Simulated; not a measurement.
# C (P6_3/mmc): an equation of state far from equilibrium

How does C (P6_3/mmc) respond to strong compression and slight expansion? Whether the element takes this structure at low temperature is a separate question.

A COD entry behind a cell of this session may itself be a prediction, so a difference from it is no test against experiment.

Method: DFT PBE, scalar-relativistic, plane waves, PAW.

### Step 1. The structure to begin with

It takes space group P6_3/mmc (No. 194, hexagonal). Conventional cell: a = 2.512 Å, b = 2.512 Å, c = 4.180 Å, α = 90.00°, β = 90.00°, γ = 120.00°. C (site symmetry 3m) is surrounded by 4 C at 1.54 to 1.57 Å.

Coordinates:

```
C
1.0
     2.51156    0.00000    0.00000
    -1.25578    2.17508    0.00000
     0.00000    0.00000    4.18035
C
4
Cartesian
  0.0000 1.4501 0.2622
  1.2558 0.7250 2.3524
  0.0000 1.4501 1.8279
  1.2558 0.7250 3.9181
```

An earlier run at PBE left this cell at 5.709 Å³/atom and 0.00 GPa (18×18×10 mesh).

### Step 2. Volume × 0.96

input.yaml

```yaml
crystal:
  lattice:
    - [2.4776199152, 0.0, 0.0]
    - [-1.2388099576, 2.1456817875, 0.0]
    - [0.0, 0.0, 4.1238552608]
  atoms:
    - { symbol: C, position: [0.3333333333, 0.6666666667, 0.0627314284] }
    - { symbol: C, position: [0.6666666667, 0.3333333333, 0.5627314284] }
    - { symbol: C, position: [0.3333333333, 0.6666666667, 0.4372685716] }
    - { symbol: C, position: [0.6666666667, 0.3333333333, 0.9372685716] }
basis:
  ecutwfc: 420
  ecutrho_ratio: 4
kpoints:
  mp_grid: { grid: [18, 18, 10] }
hamiltonian:
  xc: pbe
scf:
  occupations: { method: gaussian, width: 0.05 }
output:
  forces: true
  stress: true
  eigenvalues: true
relax:
  f_tol: 0.01
  max_steps: 40
  cell: { stress_tol: 0.1, fix: [volume] }
```

On the command line:

```
$ dft run input.yaml --threads 1 --pin off --max-ram 2560MiB --backend cpu --events-out ev --progress --plain --runs-dir out
```

The program printed:

```text
Warning: RAYON_NUM_THREADS=1 ignored (pool sized by the plan → 1); use --threads N
Engine: dft, x86_64-unknown-linux-gnu
Pseudopotentials: kind: paw
Pseudopotential: C, paw, valence charge 4, recommended cutoff 420 eV (normal), C.paw
Functional definition: PBE
  parameter kappa = 0.804
  parameter beta = 0.06672455060314922
  exchange = pbe_x(kappa = kappa, mu = beta*pi^2/3)
  correlation = pbe_c(beta = beta)
Crystal: 4 atoms, lattice volume = 21.923 Å³
Basis set: ecut = 420 eV, 403 PW (Γ), exchange–correlation on 36×36×60 points (8 copies of the dense FFT grid, shifted against one another)
Bands: 12, of which v1, the nominal top of the filled ones, is band 8 counted from 1 (7 counted from 0)
Symmetry: 24 space group operations
Space group: P63/mmc (ITA 194), of the structure as read, at distance tolerance 2.8e-5 Å
k-points: 222 of 3240
Non-local potential: C, projectors of the file, l = 0: 2, l = 1: 2, l = 2: 1
PAW form: soft (Blöchl's): semilocal exchange-correlation on the pseudo side does not see the compensation charge
PAW one-centre angular grid: C, 110 points (default); XC on 64 Gauss nodes
Initial density: superposition of atomic densities (neutral atoms: chi_scale 0, normalization atom), corrected by the library's trained network
Initial wavefunctions: pseudopotential atomic-orbital guess
Functional: x = pbe(κ = 0.804, μ = 0.2195149727645171), c = pbe(β = 0.06672455060314922)
SCF iter   1: F=—  HF=-1003.081569 eV  |F-HF|=—  |Δ(HF+E_count)|=         —  Δρ=5.31e-3  dr2=3.18e-3  ethr=1.77e-3  ⟨swp⟩=5.8  Hψ=15686  notcnv=0
preconditioner: auto → none  [insulator: Δε(μ)=3.217 eV  Ē_g=17.337 eV  σ=0.050 eV  W_gap=1.00  n_scr=2 (ndim 8)  ℏωp=31.7 eV  f_vac=0.000  D(μ)=0.00/eV (n_scr^D=0)  ε∞_Penn≈4.3]
SCF iter   2: F=—  HF=-1003.080646 eV  |F-HF|=—  |Δ(HF+E_count)|=   9.23e-4  Δρ=2.22e-3  dr2=4.40e-4  ethr=1.99e-5  ⟨swp⟩=1.9  Hψ=5522  notcnv=0
SCF iter   3: F=—  HF=-1003.080648 eV  |F-HF|=—  |Δ(HF+E_count)|=   2.16e-6  Δρ=3.10e-4  dr2=4.70e-6  ethr=2.75e-6  ⟨swp⟩=2.6  Hψ=4508  notcnv=0
SCF iter   4: F=—  HF=-1003.080652 eV  |F-HF|=—  |Δ(HF+E_count)|=   4.10e-6  Δρ=2.50e-5  dr2=1.09e-7  ethr=2.94e-8  ⟨swp⟩=2.5  Hψ=4473  notcnv=0
iter 5 did not close the SCF: its close was put off for the readings that it lacked (scf_convergence_deferred on its scf_iter line)
SCF iter   5: F=-1003.080652 eV  HF=-1003.080652 eV  |F-HF|=2.52e-10  |Δ(HF+E_count)|=   3.60e-8  Δρ=6.07e-6  dr2=5.79e-9  ethr=6.78e-10  ⟨swp⟩=2.3  Hψ=4462  notcnv=0
SCF iter   6: F=-1003.080652 eV  HF=-1003.080652 eV  |F-HF|=2.33e-11  |Δ(HF+E_count)|=  3.85e-10  Δρ=4.92e-7  dr2=1.80e-11  ethr=3.62e-11  ⟨swp⟩=1.6  Hψ=8902  notcnv=0
SCF 1 converged in 6 iterations: F = -1003.080652 eV  dr2 = 1.80e-11
relax step   1: F+E_penalty+E_count = -1003.08065217 eV  Δ(F+E_penalty+E_count) = +0.000e0 eV  max|allowed force component| = 4.981e-2 eV/Å  Δτ_max = 0.0000 Å  P = +19.095 GPa  Ω = 21.923 Å³  fix = [volume]  reactions: volume +19.095 GPa  (6 SCF iters, dr2 threshold 1.00e-7 eV, accepted)
Initial density: handed on by an earlier stage of this run
Initial wavefunctions: those handed on with the density
iter 1 solved again at ethr=5.56e-9 eV; its pass at ethr=3.10e-3 eV (dr2=8.90e-7 eV) is discarded
SCF iter   1: F=—  HF=-1003.080700 eV  |F-HF|=—  |Δ(HF+E_count)|=         —  Δρ=1.37e-4  dr2=9.16e-7  ethr=5.56e-9  ⟨swp⟩=2.4  Hψ=20652  notcnv=0
preconditioner: auto → none  [insulator: Δε(μ)=3.192 eV  Ē_g=17.339 eV  σ=0.050 eV  W_gap=1.00  n_scr=2 (ndim 8)  ℏωp=31.7 eV  f_vac=0.000  D(μ)=0.00/eV (n_scr^D=0)  ε∞_Penn≈4.3]
SCF iter   2: F=—  HF=-1003.080700 eV  |F-HF|=—  |Δ(HF+E_count)|=   8.74e-8  Δρ=6.52e-5  dr2=1.79e-7  ethr=5.56e-9  ⟨swp⟩=2.0  Hψ=4024  notcnv=0
SCF iter   3: F=-1003.080700 eV  HF=-1003.080700 eV  |F-HF|=1.35e-9  |Δ(HF+E_count)|=   9.77e-8  Δρ=5.22e-6  dr2=1.17e-9  ethr=9.69e-10  ⟨swp⟩=4.1  Hψ=8227  notcnv=0
SCF 2 converged in 3 iterations: F = -1003.080700 eV  dr2 = 1.17e-9
relax step   2: F+E_penalty+E_count = -1003.08070044 eV  Δ(F+E_penalty+E_count) = -4.828e-5 eV  max|allowed force component| = 1.190e-2 eV/Å  Δτ_max = 0.0005 Å  P = +19.072 GPa  Ω = 21.923 Å³  energy of the carried Pulay correction = +8.164e-16 eV  fix = [volume]  reactions: volume +19.072 GPa  (3 SCF iters, dr2 threshold 1.55e-7 eV, accepted)
iter 1 solved again at ethr=6.75e-9 eV; its pass at ethr=3.10e-3 eV (dr2=1.08e-6 eV) is discarded
SCF iter   1: F=—  HF=-1003.080719 eV  |F-HF|=—  |Δ(HF+E_count)|=         —  Δρ=1.09e-4  dr2=1.25e-6  ethr=6.75e-9  ⟨swp⟩=2.1  Hψ=20005  notcnv=0
preconditioner: auto → none  [insulator: Δε(μ)=3.190 eV  Ē_g=17.340 eV  σ=0.050 eV  W_gap=1.00  n_scr=2 (ndim 8)  ℏωp=31.7 eV  f_vac=0.000  D(μ)=0.00/eV (n_scr^D=0)  ε∞_Penn≈4.3]
SCF iter   2: F=-1003.080718 eV  HF=-1003.080718 eV  |F-HF|=4.94e-8  |Δ(HF+E_count)|=   6.36e-7  Δρ=4.55e-5  dr2=1.74e-7  ethr=2.50e-9  ⟨swp⟩=2.6  Hψ=10076  notcnv=0
SCF 3 converged in 2 iterations: F = -1003.080718 eV  dr2 = 1.74e-7
relax step   3: F+E_penalty+E_count = -1003.08071823 eV  Δ(F+E_penalty+E_count) = -1.779e-5 eV  max|allowed force component| = 7.093e-3 eV/Å  Δτ_max = 0.0001 Å  P = +19.072 GPa  Ω = 21.923 Å³  energy of the carried Pulay correction = +4.802e-17 eV  fix = [volume]  reactions: volume +19.072 GPa  (2 SCF iters, dr2 threshold 4.00e-7 eV, accepted)
iter 1 solved again at ethr=8.69e-9 eV; its pass at ethr=3.10e-3 eV (dr2=1.39e-6 eV) is discarded
SCF iter   1: F=—  HF=-1003.080721 eV  |F-HF|=—  |Δ(HF+E_count)|=         —  Δρ=1.21e-4  dr2=1.49e-6  ethr=8.69e-9  ⟨swp⟩=2.4  Hψ=19788  notcnv=0
preconditioner: auto → none  [insulator: Δε(μ)=3.186 eV  Ē_g=17.340 eV  σ=0.050 eV  W_gap=1.00  n_scr=2 (ndim 8)  ℏωp=31.7 eV  f_vac=0.000  D(μ)=0.00/eV (n_scr^D=0)  ε∞_Penn≈4.3]
SCF iter   2: F=—  HF=-1003.080721 eV  |F-HF|=—  |Δ(HF+E_count)|=   6.44e-7  Δρ=5.16e-5  dr2=2.17e-7  ethr=8.69e-9  ⟨swp⟩=2.1  Hψ=4348  notcnv=0
SCF iter   3: F=-1003.080721 eV  HF=-1003.080721 eV  |F-HF|=1.04e-9  |Δ(HF+E_count)|=   2.62e-8  Δρ=5.99e-6  dr2=2.24e-9  ethr=3.18e-10  ⟨swp⟩=4.4  Hψ=8942  notcnv=0
SCF 4 converged in 3 iterations: F = -1003.080721 eV  dr2 = 2.24e-9
relax step   4: F+E_penalty+E_count = -1003.08072062 eV  Δ(F+E_penalty+E_count) = -2.393e-6 eV  max|allowed force component| = 1.312e-3 eV/Å  Δτ_max = 0.0001 Å  P = +19.070 GPa  Ω = 21.923 Å³  fix = [volume]  reactions: volume +19.070 GPa  (3 SCF iters, dr2 threshold 5.09e-8 eV, accepted)
Initial wavefunctions: pseudopotential atomic-orbital guess (no wavefunctions were taken with the density)
iter 1 solved again at ethr=9.31e-9 eV; its pass at ethr=3.10e-3 eV (dr2=1.49e-6 eV) is discarded
SCF iter   1: F=—  HF=-1003.080723 eV  |F-HF|=—  |Δ(HF+E_count)|=         —  Δρ=5.66e-6  dr2=1.99e-9  ethr=9.31e-9  ⟨swp⟩=3.4  Hψ=23590  notcnv=0
preconditioner: auto → none  [insulator: Δε(μ)=3.187 eV  Ē_g=17.340 eV  σ=0.050 eV  W_gap=1.00  n_scr=2 (ndim 8)  ℏωp=31.7 eV  f_vac=0.000  D(μ)=0.00/eV (n_scr^D=0)  ε∞_Penn≈4.3]
SCF iter   2: F=—  HF=-1003.080723 eV  |F-HF|=—  |Δ(HF+E_count)|=   2.22e-7  Δρ=3.01e-6  dr2=5.68e-10  ethr=1.24e-11  ⟨swp⟩=2.8  Hψ=4894  notcnv=0
SCF iter   3: F=-1003.080723 eV  HF=-1003.080723 eV  |F-HF|=6.64e-11  |Δ(HF+E_count)|=  5.20e-10  Δρ=5.21e-7  dr2=1.50e-11  ethr=1.00e-12  ⟨swp⟩=3.3  Hψ=11119  notcnv=0
SCF 5 converged in 3 iterations: F = -1003.080723 eV  dr2 = 1.50e-11
relax step   5: F+E_penalty+E_count = -1003.08072322 eV  Δ(F+E_penalty+E_count) = -2.598e-6 eV  max|allowed force component| = 1.317e-3 eV/Å  Δτ_max = 0.0000 Å  P = +19.070 GPa  Ω = 21.923 Å³  fix = [volume]  reactions: volume +19.070 GPa  stress off target by 7.95e-2 GPa on what of the cell is left free  SCF on the basis re-selected at this cell (its energy is not comparable with the rows above)  (3 SCF iters)
basis re-selected at this cell: Δ(F+E_penalty+E_count) = -2.598e-6 eV, ΔP = -0.000 GPa vs the last step (what re-selecting the basis moved, of the pressure what is left beyond the Pulay correction that the steps carried, after the strain that the cell walked since its last selection, with what the two solves' SCF thresholds leave and, on support functions, any second-order correction that the steps lacked; it is no measure of the basis error at this ecutwfc). This SCF's stress stands 7.95e-2 GPa from its target on what of the cell is left free (relax.cell.stress_tol is 1.00e-1 GPa) and its largest allowed force component is 1.32e-3 eV/Å (relax.f_tol is 1.00e-2 eV/Å): within both
SCF converged after 3 iterations
Free energy (F): -1003.080723 eV
Harris-Foulkes:  -1003.080723 eV  (|F-HF|=6.64e-11)
Internal energy: -1003.080723 eV  (E = F + TS)
E sigma→0 (E₀):  -1003.080723 eV
Fermi energy:    15.850526 eV
--- Per-component energies (eV) ---
  E_band       = 76.048035
  E_kinetic    = 373.938659
  E_local      = -241.633923  (includes V_loc(G=0)·N_el)
  E_nonlocal   = 107.599357
  E_hartree    = 53.456927
  E_xc         = -196.161401
  E_vxc        = -243.621505  (∫ρ·V_xc dr)
  E_paw        = -397.293528  (= ΣΔE_a)
  E_vpaw       = -27.148484  (= ΣTr[D̂ρ^β])
  E_aug_tail   = 0.000037  (compensation charges beyond the density's cutoff)
  E_ewald      = -702.986851
  E_smearing   = -0.000000  (= −TS)
  E_closure    = -0.000000  (closes the sum)
  Σ components = -1003.080723   (vs F -1003.080723, Δ=0.00e0)
--- Forces (eV/Å), atoms counted from 1 ---
  atom   1  C      0.00000000    -0.00000000    -0.00131677
  atom   2  C      0.00000000     0.00000000    -0.00131677
  atom   3  C     -0.00000000    -0.00000000     0.00131677
  atom   4  C     -0.00000000     0.00000000     0.00131677
  max |Σ_I F_I| component: 4.63e-17 eV/Å
--- Stress (GPa, compression-positive) ---
       19.030168      -0.000000       0.000000
       -0.000000      19.030168       0.000000
        0.000000       0.000000      19.149392
  P = ⅓ Tr σ = 19.0699 GPa (190.699 kbar)
--- Band table (eV; the first three rows and the last of 222) ---
  k-point 0: bands = ["-8.0247", "-2.2541", "0.1387", "11.0585", "11.0585", "13.7179", "14.2573", "14.2573", "19.2806", "19.2806", "19.7010", "22.7940"]
  k-point 1: bands = ["-7.9555", "-2.7981", "0.8005", "11.1135", "11.1135", "13.2347", "14.1294", "14.1294", "19.4197", "19.4197", "19.9869", "22.7768"]
  k-point 2: bands = ["-7.7483", "-3.7587", "2.1120", "11.2767", "11.2767", "12.0311", "13.7891", "13.7891", "19.7965", "19.7965", "20.6106", "22.7215"]
  k-point 221: bands = ["0.4307", "0.4307", "1.4630", "1.4630", "4.3770", "4.3770", "9.7892", "9.7892", "21.9245", "21.9245", "23.3964", "23.3964"]
--- Relaxed structure (4 steps of the walk, 4 accepted, 1 SCFs on fresh bases) ---
  F+E_penalty+E_count = -1003.08072322 eV   max|allowed force component| = 1.317e-3 eV/Å   (the final SCF, on the basis selected at the relaxed cell)
  cell:  # Å, volume = 21.9232 Å³
    - [2.4774397292999684, 1.1388420905565849e-34, 0.0]
    - [-1.2387198646499842, 2.145525741918615, 0.0]
    - [0.0, 0.0, 4.124455144316266]
  atoms:
    - { symbol: C, position: [0.33333333333333337, 0.6666666666666667, 0.06289503745376417] }
    - { symbol: C, position: [0.6666666666666667, 0.33333333333333337, 0.562895037453764] }
    - { symbol: C, position: [0.33333333333333337, 0.6666666666666667, 0.4371049625462359] }
    - { symbol: C, position: [0.6666666666666667, 0.33333333333333337, 0.9371049625462359] }
```

It took 11 s on 1 thread of Intel Xeon Platinum 8488C (Sapphire Rapids), shared host; peak memory 0.47 GiB.

How the relaxation went:

```
step  energy from step 1 (meV/atom)  largest force component (eV/Å)  pressure (GPa)  volume (Å³/atom)
   1                            0.0                           0.050           19.10             5.481
   2                            0.0                           0.012           19.07             5.481
   3                            0.0                           0.007           19.07             5.481
   4                            0.0                           0.001           19.07             5.481
   5                            0.0                           0.001           19.07             5.481
```

Step 1 is the start. Step 5 repeats the geometry before it on a plane-wave basis chosen anew for the final cell, which leaves the energy as it was.

Read off: volume 5.481 Å³/atom, pressure 19.07 GPa, gap on the mesh 3.19 eV.

[end of part 1 of 4]
